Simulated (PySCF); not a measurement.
**The bond of BrCl, level by level**

One job finds the state of BrCl, follows it along the bond with each method and fits the curves.

The runs use PySCF 2.14.0; Br x2c-TZVPPall, Cl x2c-TZVPPall, spin-free X2C with a Gaussian nucleus.

**1. Input**

The job is set up so:

| Quantity | Value |
| --- | --- |
| atoms | Br, Cl |
| charge | 0 |
| basis | Br x2c-TZVPPall, Cl x2c-TZVPPall |
| Hamiltonian | spin-free X2C with a Gaussian nucleus |
| basis functions | 90 |
| electrons treated | 52 |
| masses in u | 78.9183, 34.9689 |
| levels | PBE0, PBE, r²SCAN, B97-3, B3LYP, M06-L, PBEsol, ωB97X, HF, MP2, SCS-MP2, CCSD, CCSD(T) |
| grid | 80 radial by 434 angular points |
| occupations | held fixed by the projection of orbital angular momentum |
| dissociation limit | Br + Cl, each in its ground configuration |
| starting distance in angstrom | 2.085 |
| values of 2S to try | 0, 2 |

Run with:

```
> OMP_NUM_THREADS=1 python dia.py task.json out
```

After this run come: First curve: PBE0; Other states along the same grid; PBE (GGA); r²SCAN (meta-GGA); B97-3 (global hybrid GGA); B3LYP (global hybrid GGA); M06-L; PBEsol (GGA); ωB97X; RHF (mean field); Correlated methods on the Hartree–Fock reference.

Q: Predict the outcome of this session. Wanted: for each run, Re; ωe; De; μ.

**Answer**, as computed:

Lowest PBE0 solution found, without spin–orbit coupling: ¹Σ⁺ (singlet), closed shell. State 2 has its PBE0 minimum 1.73 eV higher. The other levels ran on the lowest alone.

```tsv
level	Re (Å)	ωe (cm⁻¹)	De (eV)	μ (D)
RHF	2.127	485	0.72	-0.57
RHF-MP2	2.131	464	2.35	n/a
RHF-SCS-MP2	2.144	452	2.21	n/a
RHF-CCSD	2.145	450	2.01	n/a
RHF-CCSD(T)	2.154	437	2.18	n/a
PBE	2.161	429	2.66	-0.51
PBEsol	2.142	444	2.98	-0.48
r²SCAN	2.147	442	2.44	-0.50
M06-L	2.138	444	2.46	-0.70
B3LYP	2.166	430	2.26	-0.53
PBE0	2.133	459	2.41	-0.51
B97-3	2.146	452	2.36	-0.54
ωB97X	2.126	474	2.28	-0.58
measured	2.136065	444.276	n/a	n/a
```

De is counted to Br + Cl in their ground configurations. A positive dipole means Br(−)Cl(+).

Measured values: Huber and Herzberg, Constants of Diatomic Molecules, 1979.

Differences from the measured constants:

```tsv
level	Re (mÅ)	ωe (%)
RHF	-9	+9.1
RHF-MP2	-5	+4.5
RHF-SCS-MP2	+8	+1.7
RHF-CCSD	+9	+1.3
RHF-CCSD(T)	+17	-1.5
PBE	+25	-3.4
PBEsol	+6	0.0
r²SCAN	+11	-0.5
M06-L	+2	0.0
B3LYP	+29	-3.1
PBE0	-3	+3.4
B97-3	+10	+1.8
ωB97X	-10	+6.7
```

In words: Judged by the measured constants: best bond length M06-L (+2 mÅ), worst B3LYP (+29 mÅ); best wavenumber PBEsol and M06-L (0.0 %), worst RHF (+9.1 %). Hartree–Fock falls on the short and stiff side, its usual fault. PBE has the long and soft bond that GGAs tend to give. Of the levels with a De here, RHF gives the least (0.72 eV) and PBEsol the most (2.98 eV).

Correlated steps freeze 14 core orbitals.

**Sources of the measured values.**

From Huber and Herzberg, Constants of Diatomic Molecules, 1979, for the gas: bond length Re 2.13606 Å; harmonic wavenumber ωe 444.276 cm⁻¹.
